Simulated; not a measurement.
# SnAu5: what changed settings do, part 2 of 2

The task: vary one input for SnAu5 at random, run each variation, and where one fails, undo its changes one group at a time.

DFT PBE, scalar-relativistic, plane waves, PAW for the reference; the trials change it, as their inputs show.

These settings were drawn at random to show what each does; none of the numbers is a converged property of the crystal.

The input of step 2, to which the differences refer:

```yaml
crystal:
  lattice:
    - [2.5459997064, 1.4699336158, 4.77767]
    - [-2.5459997064, 1.4699336158, 4.77767]
    - [0.0, -2.9398672317, 4.77767]
  atoms:
    - { symbol: Sn, position: [0.0, 0.0, 0.0] }
    - { symbol: Au, position: [0.6693, 0.6693, 0.6693] }
    - { symbol: Au, position: [0.3307, 0.3307, 0.3307] }
    - { symbol: Au, position: [0.5, 0.17365, 0.82635] }
    - { symbol: Au, position: [0.82635, 0.5, 0.17365] }
    - { symbol: Au, position: [0.17365, 0.82635, 0.5] }
basis:
  ecutwfc: 420
kpoints:
  mp_grid: { grid: [3, 3, 3] }
hamiltonian:
  xc: pbe
scf:
  occupations: { method: gaussian, width: 0.1 }
output:
  forces: true
  stress: true
  eigenvalues: true
```

**9. Trial 4, with the functional set back**

input.yaml

```yaml
crystal:
  lattice:
    - [2.5459997064, 1.4699336158, 4.77767]
    - [-2.5459997064, 1.4699336158, 4.77767]
    - [0.0, -2.9398672317, 4.77767]
  atoms:
    - { symbol: Sn, position: [0.0, 0.0, 0.0] }
    - { symbol: Au, position: [0.6693, 0.6693, 0.6693] }
    - { symbol: Au, position: [0.3307, 0.3307, 0.3307] }
    - { symbol: Au, position: [0.5, 0.17365, 0.82635] }
    - { symbol: Au, position: [0.82635, 0.5, 0.17365] }
    - { symbol: Au, position: [0.17365, 0.82635, 0.5] }
basis:
  ecutwfc: 420
  xc_grid: 2
kpoints:
  mp_grid: { grid: [3, 3, 3] }
hamiltonian:
  xc: pbe
scf:
  occupations: { method: gaussian, width: 0.1 }
  max_iter: 15
  convergence: { dr2_threshold: "1e-21 eV" }
output:
  forces: true
  stress: true
  eigenvalues: true
```

The run is started by

```console
$ dft run input.yaml --threads 1 --pin off --max-ram 2048MiB --backend cpu --events-out ev --progress --plain --runs-dir out
```

The program printed:

```text
Warning: RAYON_NUM_THREADS=1 ignored (pool sized by the plan → 1); use --threads N
Engine: dft, aarch64-unknown-linux-gnu
Pseudopotentials: kind: paw
Pseudopotential: Sn, paw, valence charge 14, recommended cutoff 420 eV (normal), Sn.paw
Pseudopotential: Au, paw, valence charge 19, recommended cutoff 420 eV (normal), Au.paw
Functional definition: PBE
  parameter kappa = 0.804
  parameter beta = 0.06672455060314922
  exchange = pbe_x(kappa = kappa, mu = beta*pi^2/3)
  correlation = pbe_c(beta = beta)
Crystal: 6 atoms, lattice volume = 107.281 Å³
Basis set: ecut = 420 eV, 2121 PW (Γ), exchange–correlation on 80×80×80 points (8 copies of the dense FFT grid, shifted against one another)
Bands: 66, of which v1, the nominal top of the filled ones, is band 55 counted from 1 (54 counted from 0)
Symmetry: 6 space group operations
Space group: R32 (ITA 155), of the structure as read, at distance tolerance 4.8e-5 Å
k-points: 6 of 27 (time reversal used)
Non-local potential: Sn, projectors of the file, l = 0: 2, l = 1: 2, l = 2: 2, l = 3: 2
Non-local potential: Au, projectors of the file, l = 0: 3, l = 1: 2, l = 2: 2, l = 3: 1
PAW form: soft (Blöchl's): semilocal exchange-correlation on the pseudo side does not see the compensation charge
PAW one-centre angular grid: Sn, 590 points (default); XC on 64 Gauss nodes
PAW one-centre angular grid: Au, 590 points (default); XC on 64 Gauss nodes
Initial density: superposition of atomic densities (neutral atoms: chi_scale 0, normalization atom), corrected by the library's trained network
Initial wavefunctions: pseudopotential atomic-orbital guess
Functional: x = pbe(κ = 0.804, μ = 0.2195149727645171), c = pbe(β = 0.06672455060314922)
SCF iter   1: F=—  HF=-71770.972624 eV  |F-HF|=—  |Δ(HF+E_count)|=         —  Δρ=3.69e-3  dr2=2.65e-2  ethr=1.77e-3  ⟨swp⟩=6.5  Hψ=1406  notcnv=0  defer=4
preconditioner: auto → Kerker (q_TF=auto, 2.736 Å⁻¹)  [metal: Δε(μ)=0.092 eV  Ē_g=12.612 eV  σ=0.100 eV  W_gap=0.45  n_scr=34 (ndim 8)  ℏωp=29.8 eV  f_vac=0.000  D(μ)=3.92/eV (n_scr^D=26)]
SCF iter   2: F=—  HF=-71770.971284 eV  |F-HF|=—  |Δ(HF+E_count)|=   1.34e-3  Δρ=2.14e-3  dr2=1.02e-2  ethr=2.43e-5  ⟨swp⟩=2.0  Hψ=551  notcnv=0  defer=6
SCF iter   3: F=—  HF=-71770.969501 eV  |F-HF|=—  |Δ(HF+E_count)|=   1.78e-3  Δρ=6.03e-4  dr2=1.58e-3  ethr=9.38e-6  ⟨swp⟩=2.0  Hψ=430  notcnv=0  defer=6
SCF iter   4: F=—  HF=-71770.969049 eV  |F-HF|=—  |Δ(HF+E_count)|=   4.52e-4  Δρ=2.45e-4  dr2=6.29e-5  ethr=1.45e-6  ⟨swp⟩=2.2  Hψ=539  notcnv=0  defer=6
SCF iter   5: F=—  HF=-71770.969116 eV  |F-HF|=—  |Δ(HF+E_count)|=   6.73e-5  Δρ=4.77e-5  dr2=3.40e-6  ethr=5.77e-8  ⟨swp⟩=2.0  Hψ=541  notcnv=0  defer=6
SCF iter   6: F=—  HF=-71770.969092 eV  |F-HF|=—  |Δ(HF+E_count)|=   2.45e-5  Δρ=1.17e-5  dr2=1.33e-7  ethr=3.12e-9  ⟨swp⟩=2.0  Hψ=572  notcnv=0  defer=6
SCF iter   7: F=—  HF=-71770.969092 eV  |F-HF|=—  |Δ(HF+E_count)|=   2.84e-8  Δρ=3.91e-6  dr2=1.64e-8  ethr=1.22e-10  ⟨swp⟩=2.0  Hψ=571  notcnv=0  defer=6
SCF iter   8: F=—  HF=-71770.969092 eV  |F-HF|=—  |Δ(HF+E_count)|=  3.35e-10  Δρ=7.62e-7  dr2=6.90e-10  ethr=1.50e-11  ⟨swp⟩=2.0  Hψ=571  notcnv=0  defer=6
SCF iter   9: F=—  HF=-71770.969092 eV  |F-HF|=—  |Δ(HF+E_count)|=    0.00e0  Δρ=2.50e-7  dr2=6.35e-11  ethr=6.33e-13 (applied; sched 1.00e-12)  ⟨swp⟩=2.2  Hψ=640  notcnv=0  defer=7
SCF iter  10: F=—  HF=-71770.969092 eV  |F-HF|=—  |Δ(HF+E_count)|=  1.46e-11  Δρ=6.86e-8  dr2=6.16e-12  ethr=5.83e-14 (applied; sched 1.00e-12)  ⟨swp⟩=2.2  Hψ=561  notcnv=0  defer=22
SCF iter  11: F=—  HF=-71770.969092 eV  |F-HF|=—  |Δ(HF+E_count)|=    0.00e0  Δρ=2.34e-8  dr2=7.34e-13  ethr=5.65e-15 (applied; sched 1.00e-12)  ⟨swp⟩=2.0  Hψ=661  notcnv=0  defer=30
SCF iter  12: F=—  HF=-71770.969092 eV  |F-HF|=—  |Δ(HF+E_count)|=  1.46e-11  Δρ=6.17e-9  dr2=6.50e-14  ethr=6.74e-16 (applied; sched 1.00e-12)  ⟨swp⟩=2.0  Hψ=534  notcnv=0  defer=30
SCF iter  13: F=—  HF=-71770.969092 eV  |F-HF|=—  |Δ(HF+E_count)|=  2.91e-11  Δρ=1.19e-9  dr2=2.96e-15  ethr=1.00e-12  ⟨swp⟩=6.0  Hψ=1400  notcnv=0
SCF iter  14: F=—  HF=-71770.969092 eV  |F-HF|=—  |Δ(HF+E_count)|=  2.91e-11  Δρ=3.32e-10  dr2=1.87e-16  ethr=1.00e-12  ⟨swp⟩=1.0  Hψ=985  notcnv=0
SCF iter  15: F=—  HF=-71770.969092 eV  |F-HF|=—  |Δ(HF+E_count)|=  1.46e-11  Δρ=9.12e-11  dr2=1.94e-17  ethr=1.00e-12  ⟨swp⟩=1.0  Hψ=787  notcnv=0
Error: did not converge after 15 iterations: dr2 = 1.94e-17 (threshold 1.00e-21), under the density mixer `msr1`, which `scf.mixing.algorithm: auto` chose by the deck's other keys (type `scf.mixing.algorithm: msr1` to keep it); raise `scf.max_iter`, which need not help a stalled SCF, or adjust the mixing (`scf.mixing`) or, under a smearing, its width (`scf.occupations.width`, in either direction: another width is another result); this SCF holds its density and magnetisation to the symmetry operations that it keeps, and cannot end on a state that breaks one of them: if the state sought breaks one, re-run with `crystal.symmetry.detect: false`, without `crystal.symmetry.time_reversal: true`, on a non-collinear deck whose state breaks time reversal, with `crystal.symmetry.time_reversal: false` beside it (there exact exchange or a DFT+U term alone can polarise the run; a magnetic state wants starting moments), where the deck allows it (that run may end on another state, and need not converge either); this run sums exchange and correlation on more points than the dense box has (`basis.xc_grid`), where a deck that converges on the dense box may not converge: try another level (where the key is left out runs that use forces, runs that use the stress, dielectric runs by a finite field, finite-displacement phonons, runs of phonons.displacement_patterns under a GGA or a meta-GGA, phonons by method: dfpt, dielectric runs by the response, runs on support functions, runs on PAW files under a meta-GGA or a hybrid on one, runs at kind: all_electron or under a hybrid on a GGA, runs under a text's formulas of a gradient, and runs on PAW files that evaluate rPW86 or Becke's exchange or LYP's correlation can take a finer level, which can go by the root key accuracy; a number is taken as typed), or, where it is served, `1`, the dense box, on which forces and the stress change with where the atoms sit on the grid; a lower level also moves a field's Born charges, by the response (dielectric, § Limitations, in the input reference) or by a finite field; under a meta-GGA, try another mixer (`scf.mixing.algorithm: anderson` or `broyden`); mind that the stability of the state on which such a run converges can go unchecked at the default of `scf.lower_state_search`; see `basis.xc_grid`, Limitations — the other mixer that `auto` picks from is left to try (`scf.mixing.algorithm: broyden`); it can need more iterations, either can converge an SCF that the other leaves open, and the two can end on different states; the input reference at `scf.mixing.algorithm` says more, and from which start to try it
```

Run time: 13 s. Hardware: 1 thread of Arm Neoverse N1, shared host; peak memory 0.35 GiB.

The run stops unconverged after 15 SCF iterations.

**10. Trial 4, with the SCF limits set back**

input.yaml, as its differences from that of step 9:

```diff
@@ -21,4 +21,3 @@
   occupations: { method: gaussian, width: 0.1 }
-  max_iter: 15
-  convergence: { dr2_threshold: "1e-21 eV" }
+  max_iter: 78
 output:
```

The run is started by

```console
$ dft run input.yaml --threads 1 --pin off --max-ram 2048MiB --backend cpu --events-out ev --progress --plain --runs-dir out
```

The program printed, cut to the lines that bear on the results:

```text
[...]
SCF converged after 7 iterations
Free energy (F): -71770.969092 eV
[...]
E sigma→0 (E₀):  -71770.958732 eV
Entropy (-TS):   -0.020718 eV (-3.453 meV/atom)
Fermi energy:    19.205760 eV
[...]
--- Forces (eV/Å), atoms counted from 1 ---
  atom   1  Sn     0.00000000     0.00000000     0.00000000
  atom   2  Au     0.00000000    -0.00000000     0.10479482
  atom   3  Au     0.00000000     0.00000000    -0.10479482
  atom   4  Au     0.05732630    -0.09929207    -0.00000000
  atom   5  Au     0.05732630     0.09929207     0.00000000
  atom   6  Au    -0.11465261     0.00000000     0.00000000
[...]
--- Stress (GPa, compression-positive) ---
        7.226014       0.000000       0.000000
        0.000000       7.226014      -0.000000
        0.000000      -0.000000       8.351503
  P = ⅓ Tr σ = 7.6012 GPa (76.012 kbar)
--- Band table (eV; the first three rows and the last of 6) ---
[...]
```

Wall time 7.7 s (1 thread of Arm Neoverse N1, shared host); peak memory 0.37 GiB.

The run converges in 7 SCF iterations on 6 irreducible k-points: the reference's energy to 0.01 meV per atom, pressure 7.60 GPa, largest force 0.115 eV/Å, no gap on the mesh.

**11. Results**

The summary covers parts 1 to 2.

| trial | keys drawn | first outcome | set back | last run, energy against the reference (per atom) | its CPU time |
| --- | --- | --- | --- | --- | --- |
| 1 | the band count, the structure, the charge, the occupations, the functional | refused | the structure | n/a | 9.3 s |
| 2 | the dispersion correction, the spin settings, the symmetry keys | refused | the dispersion correction | 0.00 meV | 8 s |
| 3 | the wavefunction cutoff, the k-points, the occupations | converged | none | 162 meV | 5.1 s |
| 4 | the SCF limits, the functional, the grid and accuracy keys | refused | the functional, the SCF limits | 0.00 meV | 7.7 s |

Of the 4 drawn inputs in this table 1 converged at once. Energies (at zero smearing) are compared only where functional, U, dispersion, potentials, charge, fields and number of atoms are the reference's. These settings were drawn at random to show what each does; none of the numbers is a converged property of the crystal.
